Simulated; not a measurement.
# ZnCo: magnetism under pressure and tension, part 2 of 3

Aim: scale the cell of ZnCo and follow its moments, with and without spin polarisation. The runs shown use LAPW. Companion runs by PAW are cited. Its runs: free moments (LAPW); volume scaled by 0.72 (LAPW); volume scaled by 0.72, no spin polarisation (LAPW); volume scaled by 0.85 (LAPW); volume scaled by 0.95 (LAPW); volume scaled by 0.95, no spin polarisation (LAPW); volume scaled by 1.05 (LAPW); volume scaled by 1.18 (LAPW).

DFT LDA; a Materials Project cell. The steps go on from the part before.

## Step 6: Volume scaled by 0.95, LAPW

input.yaml

```yaml
crystal:
  lattice:
    - [2.5630250391, 0.0, 0.0]
    - [-1.2815125195, 2.2196447944, 0.0]
    - [0.0, 0.0, 4.1009628464]
  atoms:
    - { symbol: Zn, position: [0.6666666667, 0.3333333333, 0.0] }
    - { symbol: Co, position: [0.0, 0.0, 0.5], spin: 2.0 }
magnetization:
  spin_polarized: true
kpoints:
  mp_grid: { grid: [14, 14, 8] }
scf:
  occupations: { method: fermi_dirac, width: 0.1 }
  lower_state_search: "off"
hamiltonian:
  xc: lda
  pseudopotentials: { kind: all_electron, lapw: { basis_error: 0.0005 } }
output:
  forces: true
  stress: true
  eigenvalues: false
  populations: true
```

Started as:

```console
$ dft run input.yaml --threads 1 --pin off --max-ram 3072MiB --backend cpu --events-out ev --progress --plain --runs-dir out
```

Log:

```text
settings of this run that can trade accuracy for cost: output.eigenvalues: false. Do not mix this run's numbers with those of runs without the same settings; the input reference describes each key
Zn: projections on atomic orbitals take those of the free atom 1s2 2s2 2p6 3s2 3p6 3d10 4s2, of charge +0.00 (hamiltonian.pseudopotentials.projection_atoms)
Co: projections on atomic orbitals take those of the free atom 1s2 2s2 2p6 3s2 3p6 3d7 4s2, of charge +0.00 (hamiltonian.pseudopotentials.projection_atoms)
LAPW: plane waves up to 9.198 Å⁻¹, error target 5.0e-4 eV per atom; small_component_spin mean_spin; Co in spheres of 1.261 Å, 17 of its electrons in bands, Dirac shells []; Zn in spheres of 1.268 Å, 20 of its electrons in bands, Dirac shells []
Engine: dft
Pseudopotentials: kind: all_electron
Pseudopotential: Zn, LAPW, valence charge 20, Koelling and Harmon's equation, gaussian nucleus
Pseudopotential: Co, LAPW, valence charge 17, Koelling and Harmon's equation, gaussian nucleus
Functional definition: SPW92
  exchange = slater_x
  correlation = pw_c
Crystal: 2 atoms, lattice volume = 23.330 Å³
Basis set: ecut = 322.34631144142435 eV, 313 PW (Γ), exchange–correlation at level 2
Bands: 24, of which v1, the nominal top of the filled ones, is band 19 counted from 1 (18 counted from 0)
Symmetry: 12 space group operations
Space group: P-6m2 (ITA 187), of the structure as read, at distance tolerance 2.9e-5 Å
Magnetic group: BNS 187.209 (UNI 1439), of the structure as read, at distance tolerance 2.9e-5 Å
k-points: 120 of 1568 (time reversal used)
Non-local potential: Zn, projectors of the file, none
Non-local potential: Co, projectors of the file, none
Initial density: superposition of atomic densities (chi_scale 0.1, normalization cell)
Starting moments: Σ|m| = 2 μB on 1 of 2 sites
Initial wavefunctions: plane waves of lowest kinetic energy (no species holds an atomic orbital)
Functional: x = slater, c = lda
iter 1 solved again at ethr=1.30e-2 eV; its pass at ethr=1.00e-1 eV (dr2=4.81e0 eV) is discarded
SCF iter   1: F=—  HF=-86656.160350 eV  |F-HF|=—  |Δ(HF+E_count)|=         —  Δρ=6.72e-2 (↑3.04e-2 ↓6.72e-2)  dr2=4.81e0  dr2_m=2.29e-1  M=0.951 μB ∫|m|=1.085 μB  β_m=0.30  ethr=1.30e-2  ⟨swp⟩=2.0  Hψ=36634  notcnv=0
preconditioner: auto → none  [metal: Δε(μ)=0.004 eV  Ē_g=11.982 eV  σ=0.100 eV  W_gap=0.01  n_scr=8 (ndim 8)  ℏωp=35.2 eV  f_vac=0.000  D(μ)=2.45/eV (n_scr^D=34)  sad-step TF]
iter 2 solved again at ethr=3.53e-4 eV; its pass at ethr=1.30e-2 eV (dr2=1.31e-1 eV) is discarded
SCF iter   2: F=—  HF=-86655.650714 eV  |F-HF|=—  |Δ(HF+E_count)|=   5.10e-1  Δρ=1.81e-2 (↑1.81e-2 ↓1.71e-2)  dr2=1.31e-1  dr2_m=1.04e-2  M=1.429 μB ∫|m|=1.552 μB  β_m=0.30  ethr=3.53e-4  ⟨swp⟩=2.0  Hψ=29434  notcnv=0
SCF iter   3: F=—  HF=-86654.690069 eV  |F-HF|=—  |Δ(HF+E_count)|=   9.61e-1  Δρ=1.32e-2 (↑8.74e-3 ↓1.32e-2)  dr2=8.29e-2  dr2_m=2.02e-2  M=1.269 μB ∫|m|=1.420 μB  β_m=0.30  ethr=3.53e-4  ⟨swp⟩=3.0  Hψ=17933  notcnv=0
SCF iter   4: F=—  HF=-86654.639396 eV  |F-HF|=—  |Δ(HF+E_count)|=         —  Δρ=7.63e-3 (↑7.63e-3 ↓6.34e-3)  dr2=3.84e-3  dr2_m=9.16e-3  M=1.276 μB ∫|m|=1.430 μB  β_m=1.00  ethr=2.24e-4  ⟨swp⟩=2.1  Hψ=17141  notcnv=0
the basis was enlarged: its passes take 513.3 KiB over the memory plan, 2 of 2 planned eigensolver slots
SCF iter   5: F=—  HF=-86654.644006 eV  |F-HF|=—  |Δ(HF+E_count)|=   4.61e-3  Δρ=3.40e-3 (↑3.09e-3 ↓3.40e-3)  dr2=1.39e-3  dr2_m=1.83e-3  M=1.190 μB ∫|m|=1.354 μB  β_m=0.30  ethr=1.04e-5  ⟨swp⟩=2.3  Hψ=16215  notcnv=0
SCF iter   6: F=—  HF=-86654.644412 eV  |F-HF|=—  |Δ(HF+E_count)|=   4.06e-4  Δρ=2.68e-3 (↑2.68e-3 ↓1.47e-3)  dr2=1.47e-3  dr2_m=8.49e-4  M=1.193 μB ∫|m|=1.355 μB  β_m=1.00  ethr=3.76e-6  ⟨swp⟩=2.0  Hψ=16156  notcnv=0
SCF iter   7: F=—  HF=-86654.645077 eV  |F-HF|=—  |Δ(HF+E_count)|=   6.65e-4  Δρ=1.52e-3 (↑1.52e-3 ↓1.40e-3)  dr2=1.23e-5  dr2_m=4.54e-4  M=1.153 μB ∫|m|=1.312 μB  β_m=0.30  ethr=3.76e-6  ⟨swp⟩=2.0  Hψ=16148  notcnv=0
SCF iter   8: F=—  HF=-86654.645333 eV  |F-HF|=—  |Δ(HF+E_count)|=   2.56e-4  Δρ=1.44e-3 (↑1.30e-3 ↓1.44e-3)  dr2=1.90e-5  dr2_m=4.00e-4  M=1.144 μB ∫|m|=1.301 μB  β_m=0.30  ethr=3.32e-8  ⟨swp⟩=2.4  Hψ=16373  notcnv=0
Mixer restart at iter 8: flushing history
spin-set hold released at iteration 8 (site moments contracting): the magnetisation degrees of freedom join the quasi-Newton model from the next iteration; the mixer history was flushed
SCF iter   9: F=—  HF=-86654.645563 eV  |F-HF|=—  |Δ(HF+E_count)|=   2.30e-4  Δρ=1.25e-3 (↑1.25e-3 ↓1.09e-3)  dr2=2.70e-5  dr2_m=2.93e-4  M=1.138 μB ∫|m|=1.294 μB  β_m=0.50  ethr=3.32e-8  ⟨swp⟩=2.5  Hψ=16721  notcnv=0
SCF iter  10: F=—  HF=-86654.653952 eV  |F-HF|=—  |Δ(HF+E_count)|=   8.39e-3  Δρ=3.94e-3 (↑1.63e-3 ↓3.94e-3)  dr2=1.55e-2  dr2_m=5.09e-4  M=1.094 μB ∫|m|=1.245 μB  β_m=0.06  ethr=3.32e-8  ⟨swp⟩=3.7  Hψ=20006  notcnv=0  recentre
SCF iter  11: F=—  HF=-86654.645851 eV  |F-HF|=—  |Δ(HF+E_count)|=   8.10e-3  Δρ=1.07e-3 (↑1.07e-3 ↓8.73e-4)  dr2=3.93e-5  dr2_m=2.01e-4  M=1.128 μB ∫|m|=1.282 μB  β_m=0.19  ethr=3.32e-8  ⟨swp⟩=3.7  Hψ=20020  notcnv=0
SCF iter  12: F=—  HF=-86654.646508 eV  |F-HF|=—  |Δ(HF+E_count)|=   6.57e-4  Δρ=3.03e-4 (↑3.03e-4 ↓2.55e-4)  dr2=3.41e-6  dr2_m=1.64e-5  M=1.084 μB ∫|m|=1.231 μB  β_m=0.45  ethr=3.32e-8  ⟨swp⟩=3.0  Hψ=17593  notcnv=0
SCF iter  13: F=—  HF=-86654.646590 eV  |F-HF|=—  |Δ(HF+E_count)|=   8.23e-5  Δρ=5.08e-5 (↑4.07e-5 ↓5.08e-5)  dr2=3.54e-7  dr2_m=2.46e-7  M=1.064 μB ∫|m|=1.206 μB  β_m=0.60  ethr=9.21e-9  ⟨swp⟩=3.0  Hψ=17566  notcnv=0
SCF iter  14: F=—  HF=-86654.646595 eV  |F-HF|=—  |Δ(HF+E_count)|=   4.43e-6  Δρ=2.47e-5 (↑2.47e-5 ↓2.28e-5)  dr2=1.27e-7  dr2_m=1.03e-7  M=1.061 μB ∫|m|=1.204 μB  β_m=0.58  ethr=9.57e-10  ⟨swp⟩=3.0  Hψ=18067  notcnv=0
SCF iter  15: F=—  HF=-86654.646594 eV  |F-HF|=—  |Δ(HF+E_count)|=   1.19e-6  Δρ=1.73e-5 (↑1.55e-5 ↓1.73e-5)  dr2=1.23e-8  dr2_m=5.58e-8  M=1.060 μB ∫|m|=1.202 μB  β_m=0.62  ethr=3.44e-10  ⟨swp⟩=3.0  Hψ=18191  notcnv=0
SCF iter  16: F=-86654.646594 eV  HF=-86654.646594 eV  |F-HF|=5.14e-9  |Δ(HF+E_count)|=   1.48e-7  Δρ=3.11e-6 (↑1.90e-6 ↓3.11e-6)  dr2=1.96e-9  dr2_m=6.49e-10  M=1.061 μB ∫|m|=1.203 μB  ethr=3.33e-11  ⟨swp⟩=3.0  Hψ=17879  notcnv=0
SCF 1 converged in 16 iterations: F = -86654.646594 eV  dr2 = 1.96e-9
SCF converged after 16 iterations
Magnetization: 1.0610 μB (19.0305 up, 17.9695 down)
Absolute magnetization: 1.2028 μB (∫|ρ↑−ρ↓|)
Spin contamination: 0.0237 ħ² per cell (⟨S²⟩ above its minimum at these occupations)
Per-site moments (μB) at R_I (Å): [(-0.02910436093899449, 1.2678949278309595), (1.1230831905107745, 1.260775274735734)]
Free energy (F): -86654.646594 eV
Harris-Foulkes:  -86654.646594 eV  (|F-HF|=5.14e-9)
Internal energy: -86654.570527 eV  (E = F + TS)
E sigma→0 (E₀):  -86654.608560 eV
Entropy (-TS):   -0.076067 eV (-38.033 meV/atom)
Fermi energy:    17.524724 eV
--- Per-component energies (eV) ---
  E_band       = -717.910061
  E_kinetic    = 88075.679803
  E_xc         = -3436.998950
  E_electrostatic = -171293.251379  (all electrons and nuclei)
  E_smearing   = -0.076067  (= −TS)
  E_closure    = 0.000000  (closes the sum)
  E_atoms      = -86643.329215  (free atoms, spherical and without spin; not in F)
  Σ components = -86654.646594   (vs F -86654.646594, Δ=0.00e0)
  Basis errors (estimates in eV, not in F): energy 1.3e-4 per atom: plane waves 1.0e-4 (5.2e-5 summed), levels above the bands 8.2e-37, relativity 2.3e-9, radial functions 2.3e-5, core shells 7.4e-10; eigenvalues (radial functions only) 5.9e-7; not estimated: angular momenta, meshes, grids; target (lapw.basis_error) 5.0e-4; muffin-tin radii Co 1.261 Å, Zn 1.268 Å
--- Forces (eV/Å), atoms counted from 1 ---
  atom   1  Zn     0.00000000     0.00000000     0.00000000
  atom   2  Co    -0.00000000    -0.00000000     0.00000000
  max |Σ_I F_I| component: 2.78e-17 eV/Å
--- Stress (GPa, compression-positive) ---
       -7.962279      -0.000000       0.000000
        0.000000      -7.962279       0.000000
        0.000000       0.000000      -8.706805
  P = ⅓ Tr σ = -8.2105 GPa (-82.105 kbar)
--- Löwdin populations: 2 sites ---
  site symbol       q [e]    m [muB]
     0     Zn     29.2355     0.0042
     1     Co     27.0882     1.1199
  spilling = 0.011866 (of n_electrons = 57.000000)
settings of this run that can trade accuracy for cost: output.eigenvalues: false. Do not mix this run's numbers with those of runs without the same settings; the input reference describes each key
```

Run time: 82 s. Hardware: 1 thread of Intel Xeon 6975P-C (Granite Rapids), shared host; peak memory 0.71 GiB.

Result: total moment 1.06 μB; site moments Zn1 -0.03, Co2 1.12 μB; pressure -8.21 GPa.

## Step 7: Volume scaled by 0.95, no spin polarisation, LAPW

Changes to input.yaml since step 6:

```diff
@@ -7,5 +7,3 @@
     - { symbol: Zn, position: [0.6666666667, 0.3333333333, 0.0] }
-    - { symbol: Co, position: [0.0, 0.0, 0.5], spin: 2.0 }
-magnetization:
-  spin_polarized: true
+    - { symbol: Co, position: [0.0, 0.0, 0.5] }
 kpoints:
@@ -22,2 +20 @@
   eigenvalues: false
-  populations: true
```

Started as:

```console
$ dft run input.yaml --threads 1 --pin off --max-ram 3072MiB --backend cpu --events-out ev --progress --plain --runs-dir out
```

Log (excerpt; [...] marks lines left out):

```text
settings of this run that can trade accuracy for cost: output.eigenvalues: false. Do not mix this run's numbers with those of runs without the same settings; the input reference describes each key
LAPW: plane waves up to 9.198 Å⁻¹, error target 5.0e-4 eV per atom; small_component_spin mean_spin; Co in spheres of 1.261 Å, 17 of its electrons in bands, Dirac shells []; Zn in spheres of 1.268 Å, 20 of its electrons in bands, Dirac shells []
[...]
  atom   2  Co     0.00000000    -0.00000000     0.00000000
[...]
--- Stress (GPa, compression-positive) ---
      -10.159015       0.000000       0.000000
        0.000000     -10.159015       0.000000
        0.000000       0.000000     -13.061194
  P = ⅓ Tr σ = -11.1264 GPa (-111.264 kbar)
settings of this run that can trade accuracy for cost: output.eigenvalues: false. Do not mix this run's numbers with those of runs without the same settings; the input reference describes each key
```

Run time: 25 s. Hardware: 1 thread of Intel Xeon 6975P-C (Granite Rapids), shared host; peak memory 0.51 GiB.

In short: pressure -11.13 GPa.

## Step 8: Volume scaled by 1.05, LAPW

input.yaml

```yaml
crystal:
  lattice:
    - [2.6499727837, 0.0, 0.0]
    - [-1.3249863918, 2.29494375, 0.0]
    - [0.0, 0.0, 4.240083403]
  atoms:
    - { symbol: Zn, position: [0.6666666667, 0.3333333333, 0.0] }
    - { symbol: Co, position: [0.0, 0.0, 0.5], spin: 2.0 }
magnetization:
  spin_polarized: true
kpoints:
  mp_grid: { grid: [14, 14, 8] }
scf:
  occupations: { method: fermi_dirac, width: 0.1 }
  lower_state_search: "off"
hamiltonian:
  xc: lda
  pseudopotentials: { kind: all_electron, lapw: { basis_error: 0.0005 } }
output:
  forces: true
  stress: true
  eigenvalues: false
  populations: true
```

Started as:

```console
$ dft run input.yaml --threads 1 --pin off --max-ram 3072MiB --backend cpu --events-out ev --progress --plain --runs-dir out
```

Log:

```text
settings of this run that can trade accuracy for cost: output.eigenvalues: false. Do not mix this run's numbers with those of runs without the same settings; the input reference describes each key
Zn: projections on atomic orbitals take those of the free atom 1s2 2s2 2p6 3s2 3p6 3d10 4s2, of charge +0.00 (hamiltonian.pseudopotentials.projection_atoms)
Co: projections on atomic orbitals take those of the free atom 1s2 2s2 2p6 3s2 3p6 3d7 4s2, of charge +0.00 (hamiltonian.pseudopotentials.projection_atoms)
LAPW: plane waves up to 8.846 Å⁻¹, error target 5.0e-4 eV per atom; small_component_spin mean_spin; Co in spheres of 1.304 Å, 17 of its electrons in bands, Dirac shells []; Zn in spheres of 1.310 Å, 20 of its electrons in bands, Dirac shells []
[... 7 set-up lines as earlier in the session ...]
Crystal: 2 atoms, lattice volume = 25.786 Å³
Basis set: ecut = 298.117097500393 eV, 311 PW (Γ), exchange–correlation at level 2
Bands: 24, of which v1, the nominal top of the filled ones, is band 19 counted from 1 (18 counted from 0)
[... 1 set-up line as earlier in the session ...]
Space group: P-6m2 (ITA 187), of the structure as read, at distance tolerance 3.0e-5 Å
Magnetic group: BNS 187.209 (UNI 1439), of the structure as read, at distance tolerance 3.0e-5 Å
k-points: 120 of 1568 (time reversal used)
[... 3 set-up lines as earlier in the session ...]
Starting moments: Σ|m| = 2 μB on 1 of 2 sites
[... 2 set-up lines as earlier in the session ...]
iter 1 solved again at ethr=1.28e-2 eV; its pass at ethr=1.00e-1 eV (dr2=4.72e0 eV) is discarded
SCF iter   1: F=—  HF=-86655.904657 eV  |F-HF|=—  |Δ(HF+E_count)|=         —  Δρ=6.06e-2 (↑2.74e-2 ↓6.06e-2)  dr2=4.72e0  dr2_m=1.96e-1  M=0.979 μB ∫|m|=1.122 μB  β_m=0.30  ethr=1.28e-2  ⟨swp⟩=2.0  Hψ=36769  notcnv=0
preconditioner: auto → none  [metal: Δε(μ)=0.002 eV  Ē_g=11.210 eV  σ=0.100 eV  W_gap=0.01  n_scr=8 (ndim 8)  ℏωp=33.5 eV  f_vac=0.000  D(μ)=2.55/eV (n_scr^D=34)  sad-step TF]
iter 2 solved again at ethr=5.77e-4 eV; its pass at ethr=1.28e-2 eV (dr2=2.14e-1 eV) is discarded
SCF iter   2: F=—  HF=-86655.642907 eV  |F-HF|=—  |Δ(HF+E_count)|=   2.62e-1  Δρ=1.96e-2 (↑1.56e-2 ↓1.96e-2)  dr2=2.13e-1  dr2_m=2.53e-3  M=1.606 μB ∫|m|=1.732 μB  β_m=0.30  ethr=5.77e-4  ⟨swp⟩=2.0  Hψ=29352  notcnv=0
SCF iter   3: F=—  HF=-86654.473459 eV  |F-HF|=—  |Δ(HF+E_count)|=    1.17e0  Δρ=1.02e-2 (↑6.85e-3 ↓1.02e-2)  dr2=6.46e-2  dr2_m=1.25e-2  M=1.375 μB ∫|m|=1.545 μB  β_m=0.30  ethr=5.77e-4  ⟨swp⟩=2.6  Hψ=17546  notcnv=0
SCF iter   4: F=—  HF=-86654.426507 eV  |F-HF|=—  |Δ(HF+E_count)|=         —  Δρ=5.57e-3 (↑5.57e-3 ↓4.71e-3)  dr2=3.49e-3  dr2_m=5.07e-3  M=1.389 μB ∫|m|=1.565 μB  β_m=1.00  ethr=1.75e-4  ⟨swp⟩=2.0  Hψ=17090  notcnv=0
the basis was enlarged: its passes take 496.0 KiB over the memory plan, 2 of 2 planned eigensolver slots
SCF iter   5: F=—  HF=-86654.429037 eV  |F-HF|=—  |Δ(HF+E_count)|=   2.53e-3  Δρ=2.12e-3 (↑2.01e-3 ↓2.12e-3)  dr2=1.18e-3  dr2_m=6.46e-4  M=1.333 μB ∫|m|=1.525 μB  β_m=0.30  ethr=9.42e-6  ⟨swp⟩=2.2  Hψ=16275  notcnv=0
SCF iter   6: F=—  HF=-86654.429117 eV  |F-HF|=—  |Δ(HF+E_count)|=   7.98e-5  Δρ=1.56e-3 (↑1.56e-3 ↓6.93e-4)  dr2=1.31e-3  dr2_m=2.06e-4  M=1.340 μB ∫|m|=1.532 μB  β_m=1.00  ethr=3.18e-6  ⟨swp⟩=2.0  Hψ=16212  notcnv=0
SCF iter   7: F=—  HF=-86654.428713 eV  |F-HF|=—  |Δ(HF+E_count)|=   4.04e-4  Δρ=6.75e-4 (↑6.75e-4 ↓6.01e-4)  dr2=5.33e-6  dr2_m=9.43e-5  M=1.321 μB ∫|m|=1.513 μB  β_m=0.30  ethr=3.18e-6  ⟨swp⟩=2.0  Hψ=16205  notcnv=0
SCF iter   8: F=—  HF=-86654.428760 eV  |F-HF|=—  |Δ(HF+E_count)|=   4.70e-5  Δρ=5.64e-4 (↑5.64e-4 ↓5.06e-4)  dr2=2.87e-6  dr2_m=6.73e-5  M=1.318 μB ∫|m|=1.510 μB  β_m=0.30  ethr=1.44e-8  ⟨swp⟩=2.0  Hψ=16217  notcnv=0
Mixer restart at iter 8: flushing history
spin-set hold released at iteration 8 (site moments contracting): the magnetisation degrees of freedom join the quasi-Newton model from the next iteration; the mixer history was flushed
SCF iter   9: F=—  HF=-86654.428801 eV  |F-HF|=—  |Δ(HF+E_count)|=   4.09e-5  Δρ=5.16e-4 (↑4.40e-4 ↓5.16e-4)  dr2=7.32e-6  dr2_m=5.37e-5  M=1.315 μB ∫|m|=1.506 μB  β_m=0.59  ethr=7.75e-9  ⟨swp⟩=2.4  Hψ=16439  notcnv=0
SCF iter  10: F=—  HF=-86654.429909 eV  |F-HF|=—  |Δ(HF+E_count)|=   1.11e-3  Δρ=9.86e-4 (↑7.68e-4 ↓9.86e-4)  dr2=2.04e-3  dr2_m=5.83e-6  M=1.320 μB ∫|m|=1.509 μB  β_m=0.18  ethr=7.75e-9  ⟨swp⟩=3.3  Hψ=19136  notcnv=0  recentre
SCF iter  11: F=—  HF=-86654.428867 eV  |F-HF|=—  |Δ(HF+E_count)|=   1.04e-3  Δρ=2.67e-4 (↑2.67e-4 ↓2.09e-4)  dr2=3.20e-6  dr2_m=1.33e-5  M=1.311 μB ∫|m|=1.501 μB  β_m=0.33  ethr=7.75e-9  ⟨swp⟩=3.2  Hψ=18991  notcnv=0
SCF iter  12: F=—  HF=-86654.428898 eV  |F-HF|=—  |Δ(HF+E_count)|=   3.11e-5  Δρ=3.95e-5 (↑3.95e-5 ↓3.54e-5)  dr2=1.98e-7  dr2_m=2.45e-7  M=1.304 μB ∫|m|=1.491 μB  β_m=0.47  ethr=7.75e-9  ⟨swp⟩=3.0  Hψ=17053  notcnv=0
SCF iter  13: F=—  HF=-86654.428899 eV  |F-HF|=—  |Δ(HF+E_count)|=   5.77e-7  Δρ=2.46e-5 (↑2.46e-5 ↓2.19e-5)  dr2=6.66e-8  dr2_m=1.06e-7  M=1.304 μB ∫|m|=1.491 μB  β_m=0.74  ethr=5.36e-10  ⟨swp⟩=2.0  Hψ=16203  notcnv=0
SCF iter  14: F=—  HF=-86654.428899 eV  |F-HF|=—  |Δ(HF+E_count)|=   4.62e-7  Δρ=2.58e-6 (↑2.26e-6 ↓2.58e-6)  dr2=7.42e-9  dr2_m=6.25e-10  M=1.304 μB ∫|m|=1.491 μB  β_m=0.67  ethr=1.80e-10  ⟨swp⟩=2.9  Hψ=16791  notcnv=0
SCF iter  15: F=-86654.428899 eV  HF=-86654.428899 eV  |F-HF|=3.64e-9  |Δ(HF+E_count)|=   4.61e-8  Δρ=8.39e-7 (↑8.39e-7 ↓8.15e-7)  dr2=3.09e-10  dr2_m=4.91e-11  M=1.304 μB ∫|m|=1.491 μB  ethr=2.01e-11  ⟨swp⟩=3.0  Hψ=16845  notcnv=0
SCF 1 converged in 15 iterations: F = -86654.428899 eV  dr2 = 3.09e-10
SCF converged after 15 iterations
Magnetization: 1.3040 μB (19.1520 up, 17.8480 down)
Absolute magnetization: 1.4911 μB (∫|ρ↑−ρ↓|)
Spin contamination: 0.0384 ħ² per cell (⟨S²⟩ above its minimum at these occupations)
Per-site moments (μB) at R_I (Å): [(-0.038790631417558785, 1.3104078143595992), (1.3853985420746682, 1.304044683548442)]
Free energy (F): -86654.428899 eV
Harris-Foulkes:  -86654.428899 eV  (|F-HF|=3.64e-9)
Internal energy: -86654.353500 eV  (E = F + TS)
E sigma→0 (E₀):  -86654.391200 eV
Entropy (-TS):   -0.075399 eV (-37.699 meV/atom)
Fermi energy:    15.496908 eV
--- Per-component energies (eV) ---
  E_band       = -787.977311
  E_kinetic    = 88069.815096
  E_xc         = -3435.382110
  E_electrostatic = -171288.786487  (all electrons and nuclei)
  E_smearing   = -0.075399  (= −TS)
  E_closure    = 0.000000  (closes the sum)
  E_atoms      = -86643.329215  (free atoms, spherical and without spin; not in F)
  Σ components = -86654.428899   (vs F -86654.428899, Δ=0.00e0)
  Basis errors (estimates in eV, not in F): energy 1.2e-4 per atom: plane waves 1.0e-4 (5.2e-5 summed), levels above the bands 3.1e-33, relativity 2.5e-9, radial functions 2.2e-5, core shells 5.2e-10; eigenvalues (radial functions only) 6.5e-7; not estimated: angular momenta, meshes, grids; target (lapw.basis_error) 5.0e-4; muffin-tin radii Co 1.304 Å, Zn 1.310 Å
--- Forces (eV/Å), atoms counted from 1 ---
  atom   1  Zn     0.00000000     0.00000000     0.00000000
  atom   2  Co     0.00000000    -0.00000000    -0.00000000
  max |Σ_I F_I| component: 1.85e-17 eV/Å
--- Stress (GPa, compression-positive) ---
      -18.862719       0.000000       0.000000
        0.000000     -18.862719       0.000000
        0.000000       0.000000     -19.736108
  P = ⅓ Tr σ = -19.1538 GPa (-191.538 kbar)
--- Löwdin populations: 2 sites ---
  site symbol       q [e]    m [muB]
     0     Zn     29.2702     0.0047
     1     Co     27.0470     1.3809
  spilling = 0.011979 (of n_electrons = 57.000000)
settings of this run that can trade accuracy for cost: output.eigenvalues: false. Do not mix this run's numbers with those of runs without the same settings; the input reference describes each key
```

Run time: 64 s. Hardware: 1 thread of Intel Xeon 6975P-C (Granite Rapids), shared host; peak memory 0.65 GiB.

In short: total moment 1.30 μB; site moments Zn1 -0.04, Co2 1.39 μB; pressure -19.15 GPa.

(Continued in part 3 of 3.)
